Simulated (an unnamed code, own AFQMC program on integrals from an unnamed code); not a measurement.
**The cobalt atom (sextet): AFQMC on the coupled-cluster ladder, def2-SVP**

Aim: compute the cobalt atom (sextet) with auxiliary-field quantum Monte Carlo on the same integrals as coupled cluster, and set the energies side by side.

The runs use the unnamed code, Gaussian basis, and an in-house AFQMC program on its integrals; all values are calculated; def2-SVP, frozen cores.

To be run: PBE (unrestricted); r2SCAN (unrestricted); PBE0 (unrestricted); B3LYP (unrestricted); wB97M-V (unrestricted); B2PLYP (unrestricted); CCSD(T) on UHF; CCSDT(Q) on UHF; Phaseless AFQMC, CISD trial on UHF; Phaseless AFQMC, single-determinant trial on UHF; Free-projection AFQMC, CISD trial on UHF.

2 further runs of the same task are left out: 2 that didn't finish.

## (1) The atom

A free atom, in its lowest state of this spin that the program finds.

1 atom, charge 0, spin multiplicity 6.

## (2) PBE (unrestricted)

Contents of in.yaml:

```yaml
crystal:
  periodic: [false, false, false]
  atoms:
    - {symbol: Co, position_ang: [0.000000, 0.000000, 0.000000]}
basis:
  gaussian: {orbitals: def2-SVP}
magnetization: {spin_polarized: true, initial_magnetization: 5}
hamiltonian: {xc: {name: PBE}}
output: {orbitals: {seedname: orbitals}}
```

Launch:

```bash
$ dft run in.yaml --threads 1 --pin off --events-out ev --progress --plain --max-ram 1382MiB
```

Log:

```text
Functional definition: PBE
  name "PBE"
  cite "Perdew, Burke & Ernzerhof, Phys. Rev. Lett. 77, 3865 (1996) doi:10.1103/PhysRevLett.77.3865"
  parent pbe
  parameter kappa = 0.804
  parameter beta = 0.06672455060314922
  exchange = pbe_x(kappa = kappa, mu = beta*pi^2/3)
  correlation = pbe_c(beta = beta)
358 factors; their error is unknown
mean field evaluation 1: about -37607.3078 eV, gradient 1.2e1 eV
mean field evaluation 2: about -37606.8194 eV, gradient 2.2e1 eV
mean field evaluation 4: about -37608.5203 eV, gradient 7.8e0 eV
mean field evaluation 8: about -37609.2428 eV, gradient 7.6e-1 eV
mean field evaluation 16: about -37609.2325 eV, gradient 4.3e-4 eV
mean field evaluation 32: about -37609.1099 eV, gradient 8.6e0 eV
mean field evaluation 64: about -37609.2175 eV, gradient 7.6e-3 eV
mean field evaluation 96: about -37609.2465 eV, gradient 2.6e-6 eV
mean field evaluation 128: about -37609.2460 eV, gradient 4.0e-2 eV
mean field evaluation 160: about -37609.2471 eV, gradient 1.5e-1 eV
mean field evaluation 192: about -37609.2163 eV, gradient 3.6e-1 eV
mean field -37609.24652472 eV, -1382.1143173205 hartree, gradient 8.0e-6 eV, S^2 8.750196; 11 other end points of the search recorded, 0 dependent functions left out
reference -37609.24656843 eV, -1382.1143189267 hartree; 16, 11 occupied and 15, 20 virtual orbitals, 358 factors
Total energy: -37609.24656843 eV, -1382.1143189267 hartree
```

Run time: 7.5 s. Hardware: 1 thread of Arm Neoverse V1, shared host.

From the report: ⟨S²⟩ of the determinant 8.750 (pure sextet: 8.75).

## (3) r2SCAN (unrestricted)

in.yaml, as its differences from that of step 2:

```diff
@@ -7,3 +7,2 @@
 magnetization: {spin_polarized: true, initial_magnetization: 5}
-hamiltonian: {xc: {name: PBE}}
-output: {orbitals: {seedname: orbitals}}
+hamiltonian: {xc: {name: r2SCAN}}
```

Launched as before.

Log:

```text
Functional definition: r2SCAN
  name "r2SCAN"
  cite "Furness, Kaplan, Ning, Perdew & Sun, J. Phys. Chem. Lett. 11, 8208 (2020) doi:10.1021/acs.jpclett.0c02405"
  cite "Furness, Kaplan, Ning, Perdew & Sun, J. Phys. Chem. Lett. 11, 9248 (2020) doi:10.1021/acs.jpclett.0c03077"
  parent r2scan
  parameter k0 = 0.174
  parameter k1 = 0.065
  parameter a1 = 4.9479
  exchange = r2scan_x(k0 = k0, k1 = k1, a1 = a1)
  correlation = r2scan_c
358 factors; their error is unknown
mean field evaluation 1: about -37613.5359 eV, gradient 1.2e1 eV
mean field evaluation 2: about -37613.3210 eV, gradient 2.0e1 eV
mean field evaluation 4: about -37615.4706 eV, gradient 7.1e0 eV
mean field evaluation 8: about -37616.0036 eV, gradient 1.1e-1 eV
mean field evaluation 16: about -37615.9949 eV, gradient 4.4e-3 eV
mean field evaluation 32: about -37616.0059 eV, gradient 7.8e-5 eV
mean field evaluation 64: about -37615.9793 eV, gradient 2.4e-5 eV
mean field evaluation 96: about -37616.0059 eV, gradient 2.0e-6 eV
mean field evaluation 128: about -37616.0031 eV, gradient 1.1e-1 eV
mean field evaluation 160: about -37616.0059 eV, gradient 5.2e-4 eV
mean field -37616.00593411 eV, -1382.3627210338 hartree, gradient 3.5e-6 eV, S^2 8.750395; 13 other end points of the search recorded, 0 dependent functions left out
reference -37616.00595204 eV, -1382.3627216928 hartree; 16, 11 occupied and 15, 20 virtual orbitals, 358 factors
Total energy: -37616.00595204 eV, -1382.3627216928 hartree
```

Run time: 25 s. Hardware: 1 thread of Arm Neoverse V1, shared host.

From the report: ⟨S²⟩ of the determinant 8.750 (pure sextet: 8.75).

## (4) PBE0 (unrestricted)

in.yaml, as its differences from that of step 3:

```diff
@@ -7,2 +7,3 @@
 magnetization: {spin_polarized: true, initial_magnetization: 5}
-hamiltonian: {xc: {name: r2SCAN}}
+hamiltonian: {xc: {name: PBE0}}
+output: {orbitals: {seedname: orbitals}}
```

The command is unchanged.

Log:

```text
Functional definition: PBE0
  name "PBE0"
  cite "Adamo & Barone, J. Chem. Phys. 110, 6158 (1999) doi:10.1063/1.478522"
  cite "Perdew, Burke & Ernzerhof, Phys. Rev. Lett. 77, 3865 (1996) doi:10.1103/PhysRevLett.77.3865"
  parent pbe
  parameter a = 0.25
  parameter kappa = 0.804
  parameter beta = 0.06672455060314922
  exchange = (1 - a)*pbe_x(kappa = kappa, mu = beta*pi^2/3) + a*exact_x
  correlation = pbe_c(beta = beta)
237 factors; integrals over basis functions are off by at most 1.3e-4 eV
mean field evaluation 1: about -37608.3372 eV, gradient 1.1e1 eV
mean field evaluation 2: about -37608.5930 eV, gradient 5.3e0 eV
mean field evaluation 4: about -37608.8710 eV, gradient 1.8e0 eV
mean field evaluation 8: about -37608.8714 eV, gradient 1.8e0 eV
mean field evaluation 16: about -37610.3431 eV, gradient 1.5e-1 eV
mean field evaluation 32: about -37610.3372 eV, gradient 2.2e-5 eV
mean field evaluation 64: about -37610.3153 eV, gradient 3.1e-1 eV
mean field -37610.33720168 eV, -1382.1543989595 hartree, gradient 7.7e-6 eV, S^2 8.750393; 8 other end points of the search recorded, 0 dependent functions left out
reference -37610.33723444 eV, -1382.1544001634 hartree; 16, 11 occupied and 15, 20 virtual orbitals, 237 factors
Total energy: -37610.33723444 eV, -1382.1544001634 hartree
```

Wall time 4.4 s (1 thread of Arm Neoverse V1, shared host).

From the report: ⟨S²⟩ of the determinant 8.750 (pure sextet: 8.75).

## (5) B3LYP (unrestricted)

in.yaml, as its differences from that of step 4:

```diff
@@ -7,3 +7,2 @@
 magnetization: {spin_polarized: true, initial_magnetization: 5}
-hamiltonian: {xc: {name: PBE0}}
-output: {orbitals: {seedname: orbitals}}
+hamiltonian: {xc: {name: B3LYP}}
```

The command is unchanged.

Log:

```text
Functional definition: B3LYP
  name "B3LYP"
  cite "Stephens, Devlin, Chabalowski & Frisch, J. Phys. Chem. 98, 11623 (1994) doi:10.1021/j100096a001"
  cite "Becke, Phys. Rev. A 38, 3098 (1988) doi:10.1103/PhysRevA.38.3098"
  cite "Lee, Yang & Parr, Phys. Rev. B 37, 785 (1988) doi:10.1103/PhysRevB.37.785"
  cite "Vosko, Wilk & Nusair, Can. J. Phys. 58, 1200 (1980) doi:10.1139/p80-159"
  parameter a0 = 0.2
  parameter ax = 0.72
  parameter ac = 0.81
  exchange = (1 - a0 - ax)*slater_x + ax*b88_x + a0*exact_x
  correlation = (1 - ac)*vwn_rpa_c + ac*lyp_c
237 factors; integrals over basis functions are off by at most 1.3e-4 eV
mean field evaluation 1: about -37615.3507 eV, gradient 1.1e1 eV
mean field evaluation 2: about -37615.6302 eV, gradient 6.0e0 eV
mean field evaluation 4: about -37616.0438 eV, gradient 2.3e0 eV
mean field evaluation 8: about -37616.0443 eV, gradient 2.3e0 eV
mean field evaluation 16: about -37617.3350 eV, gradient 1.4e-1 eV
mean field evaluation 32: about -37617.3287 eV, gradient 2.3e-5 eV
mean field evaluation 64: about -37617.3165 eV, gradient 4.9e-5 eV
mean field evaluation 96: about -37617.3287 eV, gradient 2.6e-6 eV
mean field evaluation 128: about -37617.3287 eV, gradient 5.5e-5 eV
mean field evaluation 160: about -37617.3196 eV, gradient 1.6e0 eV
mean field -37617.32866167 eV, -1382.4113303752 hartree, gradient 7.5e-6 eV, S^2 8.750521; 13 other end points of the search recorded, 0 dependent functions left out
reference -37617.32885196 eV, -1382.4113373682 hartree; 16, 11 occupied and 15, 20 virtual orbitals, 237 factors
Total energy: -37617.32885196 eV, -1382.4113373682 hartree
```

Wall time 11 s (1 thread of Arm Neoverse V1, shared host).

From the report: ⟨S²⟩ of the determinant 8.751 (pure sextet: 8.75).

## (6) wB97M-V (unrestricted)

in.yaml, as its differences from that of step 5:

```diff
@@ -7,2 +7,3 @@
 magnetization: {spin_polarized: true, initial_magnetization: 5}
-hamiltonian: {xc: {name: B3LYP}}
+hamiltonian: {xc: {name: wB97M-V}}
+output: {orbitals: {seedname: orbitals}}
```

The command is unchanged.

Log:

```text
Functional definition: wB97M-V
  name "wB97M-V"
  cite "Mardirossian & Head-Gordon, J. Chem. Phys. 144, 214110 (2016) doi:10.1063/1.4952647"
  cite "Becke, J. Chem. Phys. 107, 8554 (1997) doi:10.1063/1.475007"
  cite "Vydrov & Van Voorhis, J. Chem. Phys. 133, 244103 (2010) doi:10.1063/1.3521275"
  # Of w^i u^j: cxij and so on, Table III.
  parameter omega = 0.3/bohr
  parameter cx = 0.15
  parameter cx01 = 1.007
  parameter cx10 = 0.259
  parameter css00 = 0.443
  parameter css04 = -1.437
  parameter css10 = -4.535
  parameter css20 = -3.390
  parameter css43 = 4.278
  parameter cos00 = 1.000
  parameter cos10 = 1.358
  parameter cos20 = 2.924
  parameter cos21 = -8.812
  parameter cos60 = -1.390
  parameter cos61 = 9.142
  parameter b = 6.0
  parameter c = 0.01
  gx(w, u) = 1 - cx + cx01*u + cx10*w
  gss(w, u) = css00 + css04*u^4 + css10*w + css20*w^2 + css43*w^4*u^3
  gos(w, u) = cos00 + cos10*w + (cos20 + cos21*u)*w^2 + (cos60 + cos61*u)*w^6
  exchange = spin_sum(e_x_unif_sr(omega)*gx(b97_w, b97_u_x)) + cx*exact_x_sr(omega) + exact_x_lr(omega)
  correlation = spin_sum(e_c_pw_mod_same_spin*gss(b97_w, b97_u_same))
      + integral(e_c_pw_mod_opposite_spin*gos(b97_w_opposite, b97_u_opposite)) + vv10(b, c)
237 factors; integrals over basis functions are off by at most 1.3e-4 eV
45 factors; integrals over basis functions are off by at most 5.5e-4 eV
mean field evaluation 1: about -37612.3583 eV, gradient 9.4e0 eV
mean field evaluation 2: about -37612.6219 eV, gradient 3.0e0 eV
mean field evaluation 4: about -37612.8393 eV, gradient 1.9e0 eV
mean field evaluation 8: about -37612.8511 eV, gradient 1.9e0 eV
mean field evaluation 16: about -37614.1160 eV, gradient 2.9e0 eV
mean field evaluation 32: about -37614.1139 eV, gradient 6.9e-1 eV
mean field evaluation 64: about -37614.1909 eV, gradient 9.7e-2 eV
mean field evaluation 96: about -37614.1906 eV, gradient 9.1e-6 eV
mean field -37614.19057498 eV, -1382.2960078163 hartree, gradient 9.1e-6 eV, S^2 8.750592; 8 other end points of the search recorded, 0 dependent functions left out
reference -37614.19061304 eV, -1382.2960092152 hartree; 16, 11 occupied and 15, 20 virtual orbitals, 237 factors
Total energy: -37614.19061304 eV, -1382.2960092152 hartree
```

Wall time 36 s (1 thread of Arm Neoverse V1, shared host).

From the report: ⟨S²⟩ of the determinant 8.751 (pure sextet: 8.75).

## (7) B2PLYP (unrestricted)

in.yaml, as its differences from that of step 6:

```diff
@@ -7,3 +7,3 @@
 magnetization: {spin_polarized: true, initial_magnetization: 5}
-hamiltonian: {xc: {name: wB97M-V}}
-output: {orbitals: {seedname: orbitals}}
+hamiltonian: {xc: {name: B2PLYP}}
+correlation: {electrons: outside_noble_gas}
```

Launched as before.

Log:

```text
Functional definition: B2PLYP
  name "B2PLYP"
  cite "Grimme, J. Chem. Phys. 124, 034108 (2006) doi:10.1063/1.2148954"
  cite "Becke, Phys. Rev. A 38, 3098 (1988) doi:10.1103/PhysRevA.38.3098"
  cite "Lee, Yang & Parr, Phys. Rev. B 37, 785 (1988) doi:10.1103/PhysRevB.37.785"
  parameter a = 0.53
  parameter c = 0.27
  exchange = (1 - a)*b88_x + a*exact_x
  correlation = (1 - c)*lyp_c + c*(mp2_os + mp2_ss)
237 factors; integrals over basis functions are off by at most 1.3e-4 eV
mean field evaluation 1: about -37600.1046 eV, gradient 2.6e1 eV
mean field evaluation 2: about -37600.2835 eV, gradient 2.5e1 eV
mean field evaluation 4: about -37606.1851 eV, gradient 1.5e1 eV
mean field evaluation 8: about -37607.0214 eV, gradient 4.8e-1 eV
mean field evaluation 16: about -37607.0226 eV, gradient 2.8e-4 eV
mean field evaluation 32: about -37607.0449 eV, gradient 6.7e-4 eV
mean field evaluation 64: about -37607.0258 eV, gradient 3.1e-1 eV
mean field evaluation 96: about -37607.0449 eV, gradient 2.0e-4 eV
mean field evaluation 128: about -37607.0450 eV, gradient 1.5e-2 eV
mean field evaluation 160: about -37607.0215 eV, gradient 2.8e-1 eV
mean field evaluation 192: about -37607.0333 eV, gradient 4.3e-4 eV
mean field -37607.04491534 eV, -1382.0334096683 hartree, gradient 3.5e-7 eV, S^2 8.750908; 12 other end points of the search recorded, 0 dependent functions left out
9 core orbitals not correlated: weight in the atoms' cores, before any rotation towards them, 1.000 or more for the frozen orbitals, at most 0.000 for the correlated occupied ones
reference -37607.04503365 eV, -1382.0334140160 hartree; 7, 2 occupied and 15, 20 virtual orbitals, 237 factors
second order -3.83826274 eV of doubles, -0.00000000 eV of singles
Total energy: -37608.08136459 eV, -1382.0714984757 hartree
```

It took 15 s on 1 thread of Arm Neoverse V1, shared host.

From the report: ⟨S²⟩ of the determinant 8.751 (pure sextet: 8.75).

## (8) CCSD(T) on UHF

Contents of in.yaml:

```yaml
crystal:
  periodic: [false, false, false]
  atoms:
    - {symbol: Co, position_ang: [0.000000, 0.000000, 0.000000]}
basis:
  gaussian: {orbitals: def2-SVP}
magnetization: {spin_polarized: true, initial_magnetization: 5}
correlation: {method: ccsd_t, electrons: outside_noble_gas, hamiltonian_folder: ham}
```

Launched as before.

Log:

```text
Functional definition: HF
  name "HF"
  cite "Fock, Z. Phys. 61, 126 (1930) doi:10.1007/BF01340294"
  parent pbe
  exchange = exact_x
  correlation = 0
237 factors; integrals over basis functions are off by at most 1.3e-4 eV
mean field evaluation 1: about -37574.2430 eV, gradient 3.0e1 eV
mean field evaluation 2: about -37574.5981 eV, gradient 3.0e1 eV
mean field evaluation 4: about -37577.8690 eV, gradient 1.2e0 eV
mean field evaluation 8: about -37577.8820 eV, gradient 4.3e-1 eV
mean field evaluation 16: about -37581.7013 eV, gradient 3.6e-3 eV
mean field evaluation 32: about -37581.7244 eV, gradient 1.7e-4 eV
mean field evaluation 64: about -37578.2374 eV, gradient 2.2e-1 eV
mean field evaluation 96: about -37581.7013 eV, gradient 6.2e-7 eV
mean field evaluation 128: about -37581.7126 eV, gradient 4.2e-4 eV
mean field evaluation 160: about -37581.6074 eV, gradient 3.7e0 eV
mean field evaluation 192: about -37581.4570 eV, gradient 9.9e-1 eV
mean field evaluation 224: about -37581.6443 eV, gradient 2.4e0 eV
mean field evaluation 256: about -37581.7240 eV, gradient 1.3e-1 eV
mean field evaluation 288: about -37581.7057 eV, gradient 5.7e-1 eV
mean field evaluation 320: about -37580.2445 eV, gradient 1.4e1 eV
mean field evaluation 352: about -37581.5583 eV, gradient 3.3e0 eV
mean field evaluation 384: about -37581.7078 eV, gradient 4.1e-1 eV
mean field evaluation 416: about -37573.5781 eV, gradient 3.2e1 eV
mean field evaluation 448: about -37581.3594 eV, gradient 5.5e-3 eV
mean field evaluation 480: about -37581.7158 eV, gradient 9.8e-2 eV
mean field evaluation 512: about -37580.9512 eV, gradient 4.3e-2 eV
mean field evaluation 544: about -37577.7554 eV, gradient 1.2e1 eV
mean field evaluation 576: about -37581.3256 eV, gradient 7.6e-1 eV
mean field evaluation 608: about -37579.4207 eV, gradient 5.6e-1 eV
mean field evaluation 640: about -37580.4514 eV, gradient 1.3e1 eV
mean field evaluation 672: about -37581.7013 eV, gradient 1.3e-2 eV
mean field evaluation 704: about -37581.7125 eV, gradient 1.3e-1 eV
mean field evaluation 736: about -37581.6968 eV, gradient 3.1e-1 eV
mean field evaluation 768: about -37581.3594 eV, gradient 1.1e-2 eV
mean field evaluation 800: about -37581.3675 eV, gradient 4.6e0 eV
mean field evaluation 832: about -37581.3594 eV, gradient 4.8e-4 eV
mean field evaluation 864: about -37580.9511 eV, gradient 9.8e-3 eV
mean field evaluation 896: about -37581.6439 eV, gradient 1.6e0 eV
mean field evaluation 928: about -37580.5176 eV, gradient 8.5e-1 eV
mean field evaluation 960: about -37571.5742 eV, gradient 1.6e0 eV
mean field evaluation 992: about -37581.7126 eV, gradient 3.2e-4 eV
mean field evaluation 1024: about -37578.0009 eV, gradient 4.3e-1 eV
mean field evaluation 1056: about -37579.1661 eV, gradient 7.9e0 eV
mean field evaluation 1088: about -37578.8166 eV, gradient 2.2e1 eV
mean field evaluation 1120: about -37581.7013 eV, gradient 2.0e-1 eV
mean field evaluation 1152: about -37581.7013 eV, gradient 3.9e-3 eV
mean field evaluation 1184: about -37581.7013 eV, gradient 1.4e-3 eV
mean field evaluation 1216: about -37581.3582 eV, gradient 1.2e-1 eV
mean field evaluation 1248: about -37581.7127 eV, gradient 1.1e-2 eV
mean field evaluation 1280: about -37581.7149 eV, gradient 2.8e-2 eV
mean field evaluation 1312: about -37580.9512 eV, gradient 6.0e-5 eV
mean field evaluation 1344: about -37577.2932 eV, gradient 2.3e1 eV
mean field evaluation 1376: about -37579.3886 eV, gradient 1.1e-1 eV
mean field evaluation 1408: about -37578.9311 eV, gradient 8.1e-3 eV
mean field evaluation 1440: about -37579.3887 eV, gradient 2.3e-2 eV
mean field evaluation 1472: about -37581.3594 eV, gradient 3.4e-4 eV
mean field evaluation 1504: about -37581.7089 eV, gradient 2.2e-1 eV
mean field evaluation 1536: about -37578.1050 eV, gradient 1.4e0 eV
mean field evaluation 1568: about -37579.7991 eV, gradient 3.2e0 eV
mean field evaluation 1600: about -37579.3855 eV, gradient 1.7e-1 eV
mean field evaluation 1632: about -37577.5990 eV, gradient 2.0e1 eV
mean field evaluation 1664: about -37581.7013 eV, gradient 1.4e-3 eV
mean field evaluation 1696: about -37578.2584 eV, gradient 4.5e0 eV
mean field evaluation 1728: about -37580.9699 eV, gradient 7.2e-1 eV
mean field evaluation 1760: about -37578.1332 eV, gradient 8.8e-1 eV
mean field evaluation 1792: about -37579.3887 eV, gradient 6.7e-3 eV
mean field evaluation 1824: about -37581.7126 eV, gradient 7.7e-6 eV
mean field -37581.72444703 eV, -1381.1028996205 hartree, gradient 4.5e-6 eV, S^2 8.751367; 21 other end points of the search recorded, 0 dependent functions left out
determinant -37581.72444703 eV, -1381.1028996205 hartree, with singles and doubles -37585.09522215 eV, -1381.2267733216 hartree
determinant -37581.71262788 eV, -1381.1024652750 hartree, with singles and doubles -37585.09139834 eV, -1381.2266327991 hartree
determinant -37581.70128457 eV, -1381.1020484160 hartree, with singles and doubles -37585.08484593 eV, -1381.2263920025 hartree
determinant -37581.35940581 eV, -1381.0894846033 hartree, with singles and doubles -37584.92711168 eV, -1381.2205953758 hartree
determinant -37580.95116485 eV, -1381.0744820246 hartree, with singles and doubles -37584.58475845 eV, -1381.2080141265 hartree
determinant -37580.41132260 eV, -1381.0546431880 hartree, with singles and doubles -37584.24739076 eV, -1381.1956160924 hartree
determinant -37579.57959397 eV, -1381.0240777244 hartree, with singles and doubles -37583.35582391 eV, -1381.1628516152 hartree
determinant -37579.38873100 eV, -1381.0170636395 hartree, with singles and doubles -37582.62561417 eV, -1381.1360169022 hartree
determinant -37578.93108650 eV, -1381.0002455147 hartree, with singles and doubles -37582.37877607 eV, -1381.1269457695 hartree
determinant -37578.25186101 eV, -1380.9752844380 hartree, with singles and doubles -37581.27154377 eV, -1381.0862557328 hartree
determinant -37581.72444703 eV, -1381.1028996205 hartree, with singles and doubles -37585.10209970 eV, -1381.2270260669 hartree
determinant -37581.71262788 eV, -1381.1024652750 hartree, with singles and doubles -37585.09834607 eV, -1381.2268881236 hartree
determinant -37581.70128457 eV, -1381.1020484160 hartree, with singles and doubles -37585.09037087 eV, -1381.2265950401 hartree
determinant -37581.35940581 eV, -1381.0894846033 hartree, with singles and doubles -37584.94770525 eV, -1381.2213521753 hartree
determinant -37580.95116485 eV, -1381.0744820246 hartree, with singles and doubles -37584.63034316 eV, -1381.2096893335 hartree
9 core orbitals not correlated: weight in the atoms' cores, before any rotation towards them, 1.000 or more for the frozen orbitals, at most 0.000 for the correlated occupied ones
reference -37581.72444703 eV, -1381.1028996205 hartree; 7, 2 occupied and 15, 20 virtual orbitals, 237 factors
second order -3.28606830 eV of doubles, -0.00000000 eV of singles
cycle   1  -3.37765431 eV  change   -1.6e-6 eV  update   6.1e-6
cycle   2  -3.37765589 eV  change   -1.6e-6 eV  update   5.6e-6
cycle   3  -3.37766127 eV  change   -5.4e-6 eV  update   3.7e-6
cycle   4  -3.37766456 eV  change   -3.3e-6 eV  update   2.6e-6
perturbative correction -0.08152591 eV, -0.0029960221 hartree
Total energy: -37585.18363750 eV, -1381.2300225258 hartree
```

Run time: 5.5 s. Hardware: 1 thread of Arm Neoverse V1, shared host.

From the report: ⟨S²⟩ of the determinant 8.751 (pure sextet: 8.75); correlation -3.4592 eV; T1 0.007; largest double amplitude 0.06.

This run also writes the integrals to the folder ham.

(Continued in part 2 of 2.)
